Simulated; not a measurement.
# C3F8: one molecule under many settings

Aim: run C3F8 under a spread of inputs, and see what each costs and gives.

The runs use an electronic-structure code, Gaussian basis; the settings change from run to run.

## Step 1: The relaxed structure

The structure was relaxed beforehand with PBE0-D4 in a triple-zeta def2 set.

SMILES `FC(F)(F)C(F)(F)C(F)(F)F`, 11 atoms, charge 0, spin multiplicity 1.

Atoms are counted from 1 here; the program's logs count them from 0.

Bond lengths: F1–C2 1.325 Å, C2–F3 1.325 Å, C2–F4 1.326 Å, C2–C5 1.551 Å, C5–F6 1.338 Å, C5–F7 1.338 Å, C5–C8 1.551 Å, C8–F9 1.326 Å, C8–F10 1.325 Å, C8–F11 1.325 Å. Angles: F1–C2–F3 109.1°, F1–C2–F4 108.8°, F1–C2–C5 110.7°, F3–C2–F4 108.8°, F3–C2–C5 110.7°, F4–C2–C5 108.7°, C2–C5–F6 108.0°, C2–C5–F7 108.0°, C2–C5–C8 115.6°, F6–C5–F7 109.3°, F6–C5–C8 108.0°, F7–C5–C8 108.0°, C5–C8–F9 108.7°, C5–C8–F10 110.7°, C5–C8–F11 110.7°, F9–C8–F10 108.8°, F9–C8–F11 108.8°, F10–C8–F11 109.1°.

## Step 2: B97M-V/6-31++G**

File in.yaml:

```yaml
crystal:
  periodic: [false, false, false]
  atoms:
    - {symbol: F, position_ang: [0.701469, -1.129037, -1.529187]}
    - {symbol: C, position_ang: [-0.365004, -0.407565, -1.215070]}
    - {symbol: F, position_ang: [-1.352911, -1.221848, -0.872255]}
    - {symbol: F, position_ang: [-0.736382, 0.292736, -2.277483]}
    - {symbol: C, position_ang: [-0.040278, 0.576642, -0.060670]}
    - {symbol: F, position_ang: [-1.139224, 1.297213, 0.188681]}
    - {symbol: F, position_ang: [0.936843, 1.390667, -0.475029]}
    - {symbol: C, position_ang: [0.414653, -0.078465, 1.269977]}
    - {symbol: F, position_ang: [0.653876, 0.879624, 2.154228]}
    - {symbol: F, position_ang: [1.523406, -0.782009, 1.090424]}
    - {symbol: F, position_ang: [-0.531047, -0.875058, 1.747083]}
basis:
  gaussian: {orbitals: "6-31++G**"}
hamiltonian: {xc: {name: B97M-V}}
```

Started as:

```bash
$ dft run in.yaml --threads 2 --pin off --events-out ev --progress --plain --max-ram 22528MiB --backend cpu
```

What it wrote:

```text
Functional definition: B97M-V
  name "B97M-V"
  cite "Mardirossian & Head-Gordon, J. Chem. Phys. 142, 074111 (2015) doi:10.1063/1.4907719"
  cite "Becke, J. Chem. Phys. 107, 8554 (1997) doi:10.1063/1.475007"
  cite "Vydrov & Van Voorhis, J. Chem. Phys. 133, 244103 (2010) doi:10.1063/1.3521275"
  # Of w^i u^j: cxij and so on, Table III.
  parameter cx00 = 1.000
  parameter cx01 = 1.308
  parameter cx02 = 1.901
  parameter cx10 = 0.416
  parameter cx11 = 3.070
  parameter css00 = 1.000
  parameter css02 = -1.855
  parameter css10 = -5.668
  parameter css32 = -20.497
  parameter css42 = -20.364
  parameter cos00 = 1.000
  parameter cos01 = 1.573
  parameter cos03 = -6.298
  parameter cos10 = 2.535
  parameter cos32 = -6.427
  parameter b = 6.0
  parameter c = 0.01
  gx(w, u) = cx00 + cx01*u + cx02*u^2 + (cx10 + cx11*u)*w
  gss(w, u) = css00 + css02*u^2 + css10*w + (css32*w^3 + css42*w^4)*u^2
  gos(w, u) = cos00 + cos01*u + cos03*u^3 + cos10*w + cos32*w^3*u^2
  exchange = spin_sum(e_x_unif_s*gx(b97_w, b97_u_x))
  correlation = spin_sum(e_c_pw_mod_same_spin*gss(b97_w, b97_u_same))
      + integral(e_c_pw_mod_opposite_spin*gos(b97_w_opposite, b97_u_opposite)) + vv10(b, c)
1790 factors; their error is unknown
mean field evaluation 1: about -24835.3459 eV, gradient 5.5e1 eV
mean field evaluation 2: about -24831.5964 eV, gradient 7.5e1 eV
mean field evaluation 4: about -24839.3030 eV, gradient 1.6e0 eV
mean field evaluation 8: about -24839.3102 eV, gradient 6.1e-2 eV
mean field evaluation 16: about -24839.2049 eV, gradient 5.1e-5 eV
mean field -24839.20489888 eV, -912.8239434161 hartree, gradient 5.1e-5 eV, S^2 0.000000; 0 other end points of the search recorded, 0 dependent functions left out
reference -24839.20500645 eV, -912.8239473692 hartree; 45, 45 occupied and 164, 164 virtual orbitals, 1790 factors
Total energy: -24839.20500645 eV, -912.8239473692 hartree
```

It took 17 s on 2 threads of AMD EPYC 7R13, shared host.

## Step 3: B3LYP/def2-TZVP

Set apart from the defaults: charge +1, multiplicity 2, atoms shaken by 0.08 Å, a grid of angular degree 47, D3(BJ) dispersion.

File in.yaml:

```yaml
crystal:
  periodic: [false, false, false]
  atoms:
    - {symbol: F, position_ang: [0.667271, -1.122749, -1.695712]}
    - {symbol: C, position_ang: [-0.489464, -0.452702, -1.228905]}
    - {symbol: F, position_ang: [-1.476488, -1.225027, -0.850560]}
    - {symbol: F, position_ang: [-0.844114, 0.313369, -2.350125]}
    - {symbol: C, position_ang: [0.003322, 0.606535, -0.153164]}
    - {symbol: F, position_ang: [-1.040209, 1.293263, 0.253354]}
    - {symbol: F, position_ang: [0.947562, 1.491603, -0.476492]}
    - {symbol: C, position_ang: [0.446421, 0.040265, 1.214346]}
    - {symbol: F, position_ang: [0.684315, 0.853849, 2.312970]}
    - {symbol: F, position_ang: [1.521946, -0.781174, 0.922793]}
    - {symbol: F, position_ang: [-0.509086, -0.906242, 1.718807]}
basis:
  gaussian: {orbitals: def2-TZVP, final_grid: {core_spheres: 20, valence_spheres: 16, degree: 47}}
total_charge: 1
magnetization: {spin_polarized: true, initial_magnetization: 1}
hamiltonian: {xc: {name: B3LYP}, dispersion: d3bj}
```

Started as:

```bash
$ dft run in.yaml --threads 2 --pin off --events-out ev --progress --plain --max-ram 22528MiB --backend cuda --devices 0, --max-vram 18GiB
```

What it wrote, shortened:

```text
Functional definition: B3LYP
  name "B3LYP"
  cite "Stephens, Devlin, Chabalowski & Frisch, J. Phys. Chem. 98, 11623 (1994) doi:10.1021/j100096a001"
  cite "Becke, Phys. Rev. A 38, 3098 (1988) doi:10.1103/PhysRevA.38.3098"
  cite "Lee, Yang & Parr, Phys. Rev. B 37, 785 (1988) doi:10.1103/PhysRevB.37.785"
  cite "Vosko, Wilk & Nusair, Can. J. Phys. 58, 1200 (1980) doi:10.1139/p80-159"
[...]
1788 factors; their error is unknown
[...]
mean field -24841.96069266 eV, -912.9252169694 hartree, gradient 2.0e-5 eV, S^2 0.752872; 4 other end points of the search recorded, 0 dependent functions left out
reference -24841.96090096 eV, -912.9252246244 hartree; 45, 44 occupied and 296, 297 virtual orbitals, 1788 factors
Total energy: -24842.32850605 eV, -912.9387338621 hartree
```

Run time: 9.5 s. Hardware: 1 × H100 (card shared with other runs) with 2 threads of AMD EPYC 7R13, shared host; peak host memory 1 GiB.

⟨S²⟩ 0.753.

## Step 4: wB97/x2c-TZVPPall

This run has high accuracy.

File in.yaml:

```yaml
crystal:
  periodic: [false, false, false]
  atoms:
    - {symbol: F, position_ang: [0.701469, -1.129037, -1.529187]}
    - {symbol: C, position_ang: [-0.365004, -0.407565, -1.215070]}
    - {symbol: F, position_ang: [-1.352911, -1.221848, -0.872255]}
    - {symbol: F, position_ang: [-0.736382, 0.292736, -2.277483]}
    - {symbol: C, position_ang: [-0.040278, 0.576642, -0.060670]}
    - {symbol: F, position_ang: [-1.139224, 1.297213, 0.188681]}
    - {symbol: F, position_ang: [0.936843, 1.390667, -0.475029]}
    - {symbol: C, position_ang: [0.414653, -0.078465, 1.269977]}
    - {symbol: F, position_ang: [0.653876, 0.879624, 2.154228]}
    - {symbol: F, position_ang: [1.523406, -0.782009, 1.090424]}
    - {symbol: F, position_ang: [-0.531047, -0.875058, 1.747083]}
basis:
  gaussian: {orbitals: x2c-TZVPPall}
hamiltonian: {xc: {name: wB97}}
accuracy: high
```

Launched as before.

What it wrote, shortened:

```text
Functional definition: wB97
  name "wB97"
  cite "Chai & Head-Gordon, J. Chem. Phys. 128, 084106 (2008) doi:10.1063/1.2834918"
  cite "Becke, J. Chem. Phys. 107, 8554 (1997) doi:10.1063/1.475007"
[...]
  # The coefficients of nought are those of the uniform gas.
[...]
      + integral(e_c_pw_opposite_spin*poly(b97_u_opposite, 1, cos1, cos2, cos3, cos4))
6025 factors; integrals over basis functions are off by at most 4.1e-8 eV
796 factors; integrals over basis functions are off by at most 1.9e-9 eV
[...]
mean field -24874.16829489 eV, -914.1088245203 hartree, gradient 5.6e-8 eV, S^2 0.000000; 0 other end points of the search recorded, 0 dependent functions left out
reference -24874.16829418 eV, -914.1088244943 hartree; 45, 45 occupied and 296, 296 virtual orbitals, 6025 factors
Total energy: -24874.16829418 eV, -914.1088244943 hartree
Relativity: scalar
```

It took 16 s on 1 × H100 (card shared with other runs) with 2 threads of AMD EPYC 7R13, shared host; peak host memory 1.7 GiB.

## Step 5: revPBE/ANO-RCC-VTZP

This run has unrestricted orbitals, finite nuclei, D4 dispersion.

in.yaml, as its differences from that of step 4:

```diff
@@ -15,4 +15,4 @@
 basis:
-  gaussian: {orbitals: x2c-TZVPPall}
-hamiltonian: {xc: {name: wB97}}
-accuracy: high
+  gaussian: {orbitals: ANO-RCC-VTZP, nuclear_model: gaussian}
+magnetization: {spin_polarized: true, initial_magnetization: 0}
+hamiltonian: {xc: {name: revPBE}, dispersion: d4}
```

The command is unchanged.

What it wrote:

```text
Functional definition: revPBE
  name "revPBE"
  cite "Zhang & Yang, Phys. Rev. Lett. 80, 890 (1998) doi:10.1103/PhysRevLett.80.890"
  cite "Perdew, Burke & Ernzerhof, Phys. Rev. Lett. 77, 3865 (1996) doi:10.1103/PhysRevLett.77.3865"
  parameter kappa = 1.245
  parameter beta = 0.06672455060314922
  exchange = pbe_x(kappa = kappa, mu = beta*pi^2/3)
  correlation = pbe_c(beta = beta)
2345 factors; their error is unknown
mean field evaluation 1: about -24865.8066 eV, gradient 4.1e1 eV
mean field evaluation 2: about -24858.8942 eV, gradient 6.6e1 eV
mean field evaluation 4: about -24869.7867 eV, gradient 1.8e0 eV
mean field evaluation 8: about -24869.7949 eV, gradient 7.0e-2 eV
mean field evaluation 16: about -24869.7439 eV, gradient 2.7e-5 eV
mean field -24869.74392792 eV, -913.9462320332 hartree, gradient 2.7e-5 eV, S^2 0.000000; 0 other end points of the search recorded, 0 dependent functions left out
reference -24869.74402240 eV, -913.9462355052 hartree; 45, 45 occupied and 285, 285 virtual orbitals, 2345 factors
Total energy: -24870.68400966 eV, -913.9807793999 hartree
Relativity: scalar
```

It took 5.5 s on 1 × H100 (card shared with other runs) with 2 threads of AMD EPYC 7R13, shared host; peak host memory 1.1 GiB.

⟨S²⟩ 0.000.

## Step 6: B3LYP/6-31G*

Set apart from the defaults: multiplicity 3, atoms shaken by 0.08 Å, D3(BJ) dispersion.

File in.yaml:

```yaml
crystal:
  periodic: [false, false, false]
  atoms:
    - {symbol: F, position_ang: [0.849011, -1.164480, -1.576651]}
    - {symbol: C, position_ang: [-0.403097, -0.508956, -1.287701]}
    - {symbol: F, position_ang: [-1.313645, -1.262114, -0.813667]}
    - {symbol: F, position_ang: [-0.724941, 0.367367, -2.208274]}
    - {symbol: C, position_ang: [-0.250649, 0.513306, -0.027720]}
    - {symbol: F, position_ang: [-1.164547, 1.315184, 0.310123]}
    - {symbol: F, position_ang: [0.907738, 1.351992, -0.475950]}
    - {symbol: C, position_ang: [0.536605, -0.015862, 1.223802]}
    - {symbol: F, position_ang: [0.863126, 0.875654, 2.185109]}
    - {symbol: F, position_ang: [1.496359, -0.755336, 1.087137]}
    - {symbol: F, position_ang: [-0.653836, -0.800189, 1.723107]}
basis:
  gaussian: {orbitals: "6-31G*"}
magnetization: {spin_polarized: true, initial_magnetization: 2}
hamiltonian: {xc: {name: B3LYP}, dispersion: d3bj}
output: {forces: true}
```

Started as:

```bash
$ dft run in.yaml --threads 2 --pin off --events-out ev --progress --plain --max-ram 22528MiB --backend cpu
```

What it wrote, shortened:

```text
Functional definition: B3LYP
  name "B3LYP"
  cite "Stephens, Devlin, Chabalowski & Frisch, J. Phys. Chem. 98, 11623 (1994) doi:10.1021/j100096a001"
  cite "Becke, Phys. Rev. A 38, 3098 (1988) doi:10.1103/PhysRevA.38.3098"
  cite "Lee, Yang & Parr, Phys. Rev. B 37, 785 (1988) doi:10.1103/PhysRevB.37.785"
  cite "Vosko, Wilk & Nusair, Can. J. Phys. 58, 1200 (1980) doi:10.1139/p80-159"
[...]
1442 factors; integrals over basis functions are off by at most 6.8e-4 eV
[...]
mean field -24834.83438319 eV, -912.6633299270 hartree, gradient 3.6e-5 eV, S^2 2.005075; 2 other end points of the search recorded, 0 dependent functions left out
[...]
reference -24834.83451776 eV, -912.6633348723 hartree; 46, 44 occupied and 119, 121 virtual orbitals, 1442 factors
Total energy: -24835.20685031 eV, -912.6770178412 hartree
Atom 0 at     0.849011    -1.164480    -1.576651 Å, force    -3.223103     0.822583     0.256361 eV/Å
Atom 1 at    -0.403097    -0.508956    -1.287701 Å, force     4.974885     3.090381     2.535535 eV/Å
Atom 2 at    -1.313645    -1.262114    -0.813667 Å, force    -1.889326    -2.801359    -1.310801 eV/Å
Atom 3 at    -0.724941     0.367367    -2.208274 Å, force    -1.082259    -0.881193    -2.272953 eV/Å
Atom 4 at    -0.250649     0.513306    -0.027720 Å, force     1.376536    -4.476560     0.758336 eV/Å
Atom 5 at    -1.164547     1.315184     0.310123 Å, force    -2.588203     2.744114     0.091487 eV/Å
Atom 6 at     0.907738     1.351992    -0.475950 Å, force     2.488509     2.445972    -1.408320 eV/Å
Atom 7 at     0.536605    -0.015862     1.223802 Å, force    -3.589873     3.060542     1.483163 eV/Å
Atom 8 at     0.863126     0.875654     2.185109 Å, force    -1.155207     0.283532     0.372383 eV/Å
Atom 9 at     1.496359    -0.755336     1.087137 Å, force     4.037403    -4.305855    -1.519657 eV/Å
Atom 10 at    -0.653836    -0.800189     1.723107 Å, force     0.650638     0.017842     1.014467 eV/Å
Dipole moment:    -0.148238    -0.136681    -0.226386 e Å
```

Wall time 13 s (2 threads of AMD EPYC 7R13, shared host).

Largest force 6.382 eV/Å, dipole 1.46 D, ⟨S²⟩ 2.005.

[end of part 1 of 2]
